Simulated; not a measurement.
# CaPd: bands on a fine mesh, and optics

What do the bands imply for light and for carriers? Levels are solved on a fine mesh after the ground state. Runs: cell and atoms relaxed (PAW); reference run (PAW and LAPW).

Method: DFT PBEsol, frozen-core PAW and all-electron LAPW, scalar-relativistic unless said.

### Step 1. The structure to begin with

It takes space group Pm-3m (No. 221, cubic). The conventional cell has a = 3.506 Å, b = 3.506 Å, c = 3.506 Å, α = 90.00°, β = 90.00°, γ = 90.00°. Ca (site symmetry m-3m) is surrounded by 8 Pd at 3.04 Å. Around Pd (site symmetry m-3m) lie 8 Ca at 3.04 Å.

Structure file:

```xyz
2
Lattice="3.5057 0.0000 0.0000 0.0000 3.5057 0.0000 0.0000 0.0000 3.5057" Properties=species:S:1:pos:R:3 pbc="T T T"
Ca    0.0000    0.0000    0.0000
Pd    1.7528    1.7528    1.7528
```

Cartesian axes are those of the input's lattice vectors. The structure goes back to a database entry.

### Step 2. Cell and atoms relaxed, PAW

File input.yaml:

```yaml
crystal:
  lattice:
    - [3.50568548, 0.0, 0.0]
    - [0.0, 3.50568548, 0.0]
    - [0.0, 0.0, 3.50568548]
  atoms:
    - { symbol: Ca, position: [0.0, 0.0, 0.0] }
    - { symbol: Pd, position: [0.5, 0.5, 0.5] }
kpoints:
  mp_grid: { grid: [10, 10, 10] }
scf:
  occupations: { method: fermi_dirac, width: 0.1 }
hamiltonian:
  xc: pbesol
  pseudopotentials: { kind: paw }
relax:
  f_tol: 0.002
  max_steps: 80
  cell: {}
output:
  forces: true
  stress: true
  write_density: true
  write_potential: true
  elf: true
  volumetric_format: npy
```

The run is started by

```sh
$ dft run input.yaml --threads 1 --pin off --max-ram 3072MiB --backend cpu --events-out ev --progress --plain --runs-dir out
```

The program printed, cut to the lines that bear on the results:

```text
[...]
Pseudopotentials: kind: paw
Pseudopotential: Ca, paw, valence charge 10, recommended cutoff 420 eV (normal), Ca.paw
Pseudopotential: Pd, paw, valence charge 18, recommended cutoff 420 eV (normal), Pd.paw
Functional definition: PBEsol
[...]
Crystal: 2 atoms, lattice volume = 43.084 Å³
Basis set: ecut = 420 eV, 847 PW (Γ), exchange–correlation on 48×48×48 points (8 copies of the dense FFT grid, shifted against one another)
Bands: 18, of which v1, the nominal top of the filled ones, is band 14 counted from 1 (13 counted from 0)
Symmetry: 48 space group operations
Space group: Pm-3m (ITA 221), of the structure as read, at distance tolerance 3.5e-5 Å
k-points: 56 of 1000
[...]
SCF iter   1: F=—  HF=-8701.628591 eV  |F-HF|=—  |Δ(HF+E_count)|=         —  Δρ=8.33e-3  dr2=3.50e-2  ethr=1.77e-3  ⟨swp⟩=5.9  Hψ=5331  notcnv=0
[...]
relax step   1: F+E_penalty+E_count = -8701.61839718 eV  Δ(F+E_penalty+E_count) = +0.000e0 eV  max|allowed force component| = 1.262e-28 eV/Å  Δτ_max = 0.0000 Å  P = -1.867 GPa  Ω = 43.084 Å³  (7 SCF iters, dr2 threshold 1.00e-7 eV, accepted)
[...]
relax step   3: F+E_penalty+E_count = -8701.62653500 eV  Δ(F+E_penalty+E_count) = -7.917e-4 eV  max|allowed force component| = 4.010e-30 eV/Å  Δτ_max = 0.0000 Å  P = -0.034 GPa  Ω = 41.770 Å³  energy of the carried Pulay correction = +1.242e-4 eV  (6 SCF iters, dr2 threshold 2.00e-7 eV, accepted)
[...]
SCF converged after 6 iterations
Free energy (F): -8701.626391 eV
[...]
E sigma→0 (E₀):  -8701.614807 eV
Entropy (-TS):   -0.023169 eV (-11.585 meV/atom)
Fermi energy:    12.054583 eV
[...]
--- Forces (eV/Å), atoms counted from 1 ---
  atom   1  Ca     0.00000000     0.00000000     0.00000000
  atom   2  Pd    -0.00000000     0.00000000     0.00000000
[...]
--- Stress (GPa, compression-positive) ---
       -0.030021       0.000000      -0.000000
        0.000000      -0.030021      -0.000000
       -0.000000      -0.000000      -0.030021
  P = ⅓ Tr σ = -0.0300 GPa (-0.300 kbar)
--- Band table (eV; the first three rows and the last of 56) ---
  k-point 0: bands = ["-71.8501", "-37.6122", "-37.6122", "-37.6122", "-28.1100", "-9.1260", "-9.1260", "-9.1260", "6.7552", "8.6197", "8.6197", "10.0463", "10.0463", "10.0463", "15.1477", "15.1477", "18.0206", "18.0206"]
[...]
--- Relaxed structure (3 steps of the walk, 3 accepted, 1 SCFs on fresh bases) ---
  F+E_penalty+E_count = -8701.62639110 eV   max|allowed force component| = 5.621e-30 eV/Å   (the final SCF, on the basis selected at the relaxed cell)
  cell:  # Å, volume = 41.7697 Å³
    - [3.4696622472719154, -2.5679065925163148e-34, -7.703719777548943e-34]
    - [-7.7037197775489426e-34, 3.469662247271915, -6.419766481290786e-35]
    - [-3.2098832406453932e-34, -6.419766481290786e-35, 3.469662247271915]
  atoms:
    - { symbol: Ca, position: [-4.761235126934221e-34, -7.324977118356431e-35, 0.0] }
    - { symbol: Pd, position: [0.5, 0.5, 0.5] }
```

Wall time 9.4 s (1 thread of Arm Neoverse V1, shared host); peak memory 0.33 GiB.

The steps of the relaxation:

```csv
step,energy from step 1 (eV/cell),largest force component (eV/Å),pressure (GPa),volume (Å³)
1,0.0000,0.0000,-1.87,43.08
2,-0.0073,0.0000,0.65,41.33
3,-0.0081,0.0000,-0.03,41.77
4,-0.0080,0.0000,-0.03,41.77
```

Step 1 is the start. Step 4 repeats the geometry before on a plane-wave basis chosen anew for that cell, so the energy can jump there without any move; the table keeps such jumps.

| input's cell | before | after | change |
| --- | --- | --- | --- |
| a (Å) | 3.506 | 3.470 | -1.0 % |
| b (Å) | 3.506 | 3.470 | -1.0 % |
| c (Å) | 3.506 | 3.470 | -1.0 % |
| volume (Å³/atom) | 21.54 | 20.88 | -3.1 % |

### Step 3. Reference run, fine mesh, PAW

File input.yaml:

```yaml
crystal:
  lattice:
    - [3.46966224727, 0.0, 0.0]
    - [0.0, 3.46966224727, 0.0]
    - [0.0, 0.0, 3.46966224727]
  atoms:
    - { symbol: Ca, position: [0.0, 0.0, 0.0] }
    - { symbol: Pd, position: [0.5, 0.5, 0.5] }
kpoints:
  mp_grid: { grid: [10, 10, 10] }
scf:
  occupations: { method: fermi_dirac, width: 0.1 }
hamiltonian:
  xc: pbesol
  pseudopotentials: { kind: paw }
output:
  forces: true
  stress: true
  eigenvalues: true
  eigenstates:
    nscf_kmesh: { grid: [16, 16, 16] }
    de_dk: true
    e_range: [-14, 14]
  optics:
    e_range: [0, 30]
    de: 0.2
    sigma: 0.1
    bands: { spectra_wanted_up_to: 30 }
    nscf_kmesh: { grid: [16, 16, 16] }
    drude_damping: 0.1
checkpoint:
  write: ck
  write_wavefunctions: false
```

The run is started by

```sh
$ dft run input.yaml --threads 1 --pin off --max-ram 3072MiB --backend cpu --events-out ev --progress --plain --runs-dir out
```

The program printed:

```text
Engine: dft
[... 4 set-up lines as earlier in the session ...]
  exchange = pbesol_x
  correlation = pbesol_c
Crystal: 2 atoms, lattice volume = 41.770 Å³
Basis set: ecut = 420 eV, 799 PW (Γ), exchange–correlation on 48×48×48 points (8 copies of the dense FFT grid, shifted against one another)
Bands: 18, of which v1, the nominal top of the filled ones, is band 14 counted from 1 (13 counted from 0)
[... 2 set-up lines as earlier in the session ...]
k-points: 56 of 1000
Non-local potential: Ca, projectors of the file, l = 0: 3, l = 1: 2, l = 2: 2
Non-local potential: Pd, projectors of the file, l = 0: 2, l = 1: 2, l = 2: 2, l = 3: 1
PAW form: soft (Blöchl's): semilocal exchange-correlation on the pseudo side does not see the compensation charge
PAW frozen core: Ca, regenerated for the run's functional, and the local potential with it (the file was generated under x = pbe(κ = 0.804, μ = 0.2195149727645171), c = pbe(β = 0.06672455060314922))
PAW frozen core: Pd, regenerated for the run's functional, and the local potential with it (the file was generated under x = pbe(κ = 0.804, μ = 0.2195149727645171), c = pbe(β = 0.06672455060314922))
PAW one-centre angular grid: Ca, 110 points (default); XC on 64 Gauss nodes
PAW one-centre angular grid: Pd, 590 points (default); XC on 64 Gauss nodes
Initial density: superposition of atomic densities (neutral atoms: chi_scale 0, normalization atom), corrected by the library's trained network
Initial wavefunctions: pseudopotential atomic-orbital guess
Functional: x = pbesol(κ = 0.804, μ = 0.12345679012345678), c = pbesol(β = 0.046)
SCF iter   1: F=—  HF=-8701.637182 eV  |F-HF|=—  |Δ(HF+E_count)|=         —  Δρ=8.67e-3  dr2=3.68e-2  ethr=1.77e-3  ⟨swp⟩=5.9  Hψ=5376  notcnv=0
preconditioner: auto → none  [metal: Δε(μ)=0.072 eV  Ē_g=11.748 eV  σ=0.100 eV  W_gap=0.18  n_scr=6 (ndim 8)  ℏωp=24.4 eV  f_vac=0.000  D(μ)=0.75/eV (n_scr^D=0)  sad-step TF]
SCF iter   2: F=—  HF=-8701.630443 eV  |F-HF|=—  |Δ(HF+E_count)|=   6.74e-3  Δρ=6.15e-3  dr2=2.23e-2  ethr=1.31e-4  ⟨swp⟩=1.0  Hψ=1456  notcnv=0
SCF iter   3: F=—  HF=-8701.629312 eV  |F-HF|=—  |Δ(HF+E_count)|=   1.13e-3  Δρ=4.78e-3  dr2=1.48e-2  ethr=7.98e-5  ⟨swp⟩=2.0  Hψ=1452  notcnv=0
SCF iter   4: F=—  HF=-8701.626694 eV  |F-HF|=—  |Δ(HF+E_count)|=   2.62e-3  Δρ=1.60e-3  dr2=1.68e-3  ethr=5.30e-5  ⟨swp⟩=1.6  Hψ=1142  notcnv=0
SCF iter   5: F=—  HF=-8701.626392 eV  |F-HF|=—  |Δ(HF+E_count)|=   3.02e-4  Δρ=2.09e-4  dr2=2.59e-5  ethr=6.00e-6  ⟨swp⟩=2.0  Hψ=1218  notcnv=0
SCF iter   6: F=—  HF=-8701.626394 eV  |F-HF|=—  |Δ(HF+E_count)|=   2.11e-6  Δρ=1.56e-5  dr2=1.69e-7  ethr=9.26e-8  ⟨swp⟩=2.0  Hψ=1342  notcnv=0
SCF iter   7: F=—  HF=-8701.626391 eV  |F-HF|=—  |Δ(HF+E_count)|=   2.67e-6  Δρ=1.19e-6  dr2=1.02e-9  ethr=6.04e-10  ⟨swp⟩=2.1  Hψ=1348  notcnv=0
SCF iter   8: F=—  HF=-8701.626391 eV  |F-HF|=—  |Δ(HF+E_count)|=  8.37e-11  Δρ=2.68e-7  dr2=4.21e-11  ethr=3.66e-12  ⟨swp⟩=2.3  Hψ=1469  notcnv=0
SCF iter   9: F=-8701.626391 eV  HF=-8701.626391 eV  |F-HF|=1.82e-12  |Δ(HF+E_count)|=  9.09e-12  Δρ=2.52e-8  dr2=2.38e-13  ethr=1.00e-12  ⟨swp⟩=5.1  Hψ=4049  notcnv=0
SCF 1 converged in 9 iterations: F = -8701.626391 eV  dr2 = 2.38e-13
NSCF: frozen V_eff on 165 k-points
Optics k sum: 0 of 165 k-points
[...]
NSCF: frozen V_eff on 165 k-points
output.optics: what the bands over the 56 summed would add to eps1, eps2 and the energy-loss function is held between a lower and an upper bound (5 Lanczos steps). eps1, eps2 and their loss function (loss_summed_bands) are given on every row as the summed bands alone make them. Along an axis, on a row where the two bounds hold the loss function to about 1 % of the greater of itself and 0.5 % of |1/eps|, its cell (loss_completed) is given, with the completed eps1 and eps2 that it is formed of (a cell that is left empty reads nan in the table and null in the record). The two bounds hold it so along every axis on all 150 rows up to 30.000 eV. The run works to bound the rows up to 30.000 eV and no higher ones: a peak of the loss function over that energy may be left empty with no warning. To have the run work for it, set output.optics.bands.spectra_wanted_up_to to a higher energy. perfect_screening_sum, loss_f_sum_n_eff and, beside carriers, perfect_screening_limit are those of loss_summed_bands: over the bounded function the two sums would run over rows that are not all bounded, and lack what the bands left out lay past the top of the energy grid. Bounded is said of the bands left out alone, which are those that the basis at basis.ecutwfc holds: it says nothing of that cutoff, of the k-point mesh, of what the sum inside its cells errs by (eps2_relative_error), of the factors of all_electron_strengths, nor of how far the SCF is converged. The bands left out are taken at the k-points, and what their mean over the points' cells stands off that by is in neither bound: the run's estimate of it, which the test of a row counts in, is 0.02 % of |eps| at the most among the values given; where the mean stood off by over 0.5 % the points' spread read 0.1 to 3 times that
SCF converged after 9 iterations
Free energy (F): -8701.626391 eV
Harris-Foulkes:  -8701.626391 eV  (|F-HF|=1.82e-12)
Internal energy: -8701.603222 eV  (E = F + TS)
E sigma→0 (E₀):  -8701.614807 eV
Entropy (-TS):   -0.023169 eV (-11.585 meV/atom)
Fermi energy:    12.054583 eV
--- Per-component energies (eV) ---
  E_band       = -365.565551
  E_kinetic    = 796.157634
  E_local      = -3053.257029  (includes V_loc(G=0)·N_el)
  E_nonlocal   = 284.144225
  E_hartree    = 1193.423098
  E_xc         = -304.116650
  E_vxc        = -382.262703  (∫ρ·V_xc dr)
  E_paw        = -4522.957884  (= ΣΔE_a)
  E_vpaw       = -397.194018  (= ΣTr[D̂ρ^β])
  E_aug_tail   = 0.000176  (compensation charges beyond the density's cutoff)
  E_ewald      = -3095.418111
  E_core_change = 0.421318  (= ΣΔE_core)
  E_smearing   = -0.023169  (= −TS)
  E_closure    = 0.000000  (closes the sum)
  Σ components = -8701.626391   (vs F -8701.626391, Δ=0.00e0)
--- Forces (eV/Å), atoms counted from 1 ---
  atom   1  Ca    -0.00000000     0.00000000     0.00000000
  atom   2  Pd     0.00000000     0.00000000     0.00000000
  max |Σ_I F_I| component: 1.46e-29 eV/Å
--- Stress (GPa, compression-positive) ---
       -0.030022      -0.000000       0.000000
       -0.000000      -0.030022       0.000000
        0.000000       0.000000      -0.030022
  P = ⅓ Tr σ = -0.0300 GPa (-0.300 kbar)
--- Band table (eV; the first three rows and the last of 56) ---
  k-point 0: bands = ["-71.8501", "-37.6122", "-37.6122", "-37.6122", "-28.1100", "-9.1260", "-9.1260", "-9.1260", "6.7552", "8.6197", "8.6197", "10.0463", "10.0463", "10.0463", "15.1477", "15.1477", "18.0206", "18.0206"]
  k-point 1: bands = ["-71.8500", "-37.6136", "-37.6121", "-37.6121", "-28.1075", "-9.1548", "-9.1242", "-9.1242", "6.9136", "8.6588", "8.6972", "10.0211", "10.0211", "10.0603", "15.0760", "15.1048", "17.5183", "17.5183"]
  k-point 2: bands = ["-71.8499", "-37.6174", "-37.6118", "-37.6118", "-28.1009", "-9.2296", "-9.1196", "-9.1196", "7.3654", "8.7650", "8.9153", "9.9565", "9.9565", "10.0975", "14.7809", "14.8834", "16.7641", "16.7641"]
  k-point 55: bands = ["-71.8484", "-37.6243", "-37.6243", "-37.6243", "-28.0393", "-9.3416", "-9.3416", "-9.3416", "9.2256", "9.2256", "9.2256", "10.6755", "10.6755", "12.4880", "12.4880", "12.4880", "16.8348", "18.6980"]
--- Fermi surface from the table of eigenstates, both spin states counted (twice the sheets' area in a run without spin) ---
  How far the three rows differ hints at the mesh's error and does not bound it.
  reading                E - E_F (eV)   area (Å⁻²)  resistivity times mean free path along x, y, z (Ω·m²), under one mean free path over the surface
  by tetrahedra                0.0196       18.395  1.6619e-15  1.6619e-15  1.6619e-15
  by the states' slopes        0.0048       16.307  1.8748e-15  1.8748e-15  1.8748e-15
  on every second point  not read: on its mesh, or on one of the eight of every second point, the electrons fill whole bands (an insulator's do; a metal wants a denser output.eigenstates.nscf_kmesh)
```

Wall time 2.5 min (1 thread of Arm Neoverse V1, shared host); peak memory 1.1 GiB.


```csv
E (eV),Re εxx,Im εxx,n,R,loss
1.0,-31.09,55.71,4.04,0.778,0.014
2.2,-6.39,5.92,1.08,0.637,0.078
3.4,-0.71,4.65,1.41,0.337,0.210
4.6,2.00,3.80,1.77,0.197,0.206
5.8,0.60,6.32,1.86,0.327,0.157
7.0,-2.63,4.85,1.20,0.461,0.159
8.2,-1.89,1.03,0.36,0.626,0.223
9.4,-0.13,0.74,0.56,0.223,1.302
10.6,0.48,0.55,0.78,0.054,1.039
11.8,0.79,0.76,0.97,0.038,0.634
13.0,1.05,0.77,1.09,0.030,0.453
14.2,0.99,0.86,1.07,0.037,0.500
15.4,1.18,1.03,1.17,0.045,0.421
16.6,0.94,0.91,1.06,0.043,0.532
17.8,1.24,0.57,1.14,0.018,0.305
19.0,1.04,0.89,1.10,0.038,0.472
20.2,1.13,0.50,1.09,0.014,0.325
21.4,1.72,0.66,1.33,0.031,0.195
22.6,1.74,1.14,1.38,0.054,0.264
23.8,2.36,2.18,1.67,0.116,0.211
25.0,0.96,2.15,1.29,0.131,0.387
26.2,1.04,1.57,1.21,0.088,0.443
27.4,-0.08,0.58,0.50,0.224,1.680
28.6,-0.27,0.92,0.59,0.251,1.000
29.8,0.40,0.67,0.77,0.074,1.110
```

Sheets of the Fermi surface:

```csv
spin,band,filled share of the zone,states (1/eV/cell),mean speed (10⁶ m/s),area (1/Å²)
both,14,0.944,0.427,0.48,3.98
both,15,0.056,0.253,0.80,3.93
```

(Part 1 of 2 ends here.)
